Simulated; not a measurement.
# Rb in [Kr] 5s1: an all-electron calculation

What are the levels of neutral rubidium, how large are its shells, and how does its energy divide?

The numbers are computed with a radial shooting solver on a logarithmic mesh, Libxc functionals (scalar-relativistic Kohn-Sham, B86b exchange with PBE correlation, spin-unpolarised, spherical densities, point nucleus), except any that are marked as measured or tabulated.

### 1 The system

| Item | Value |
| --- | --- |
| element | rubidium (Z = 37) |
| charge | 0 |
| electrons | 37 |
| configuration | [Kr] 5s1 |

The outer shells:

Rb
```
[Kr] core
5s [↑ ]
```

### 2 Self-consistent calculation

Settings of this run:

```text
Z 37
configuration [Kr] 5s1
relativity scalar-relativistic
functional b86_mgc,pbe
spin unpolarised
nucleus point
c 137.035999084
```

**Question.** What will this run give?

As calculated:

```
                        quantity                value
                    total energy  -2981.67209 hartree
exchange-correlation share of it               3.39 %
                            −T/E               1.0242
          highest occupied level        5s, -2.247 eV
    most extended occupied level  5s, <r> = 5.23 bohr
 radius at density 0.001 e/bohr³            4.52 bohr
    maxima of the radial density                    3
         ionisation energy, NIST      4.177 (exp.) eV
```

The radial density shows 3 maxima for 5 occupied principal shells; where shells overlap, one shows as a shoulder or not at all. Relativity lifts −T/E to 1.024. Minus the highest eigenvalue, 2.247 eV, is 54 % of the tabulated ionisation energy (4.177 eV); the potential of a semilocal functional falls off too fast, so its top eigenvalue is too shallow. Spin polarisation and multiplet splitting are left out.

**Sources of the measured values.**

NIST reports: ionisation energy of Rb 4.17713 eV.

Run time: the run behind this took 0.1 s of wall time on one thread (processor not recorded).
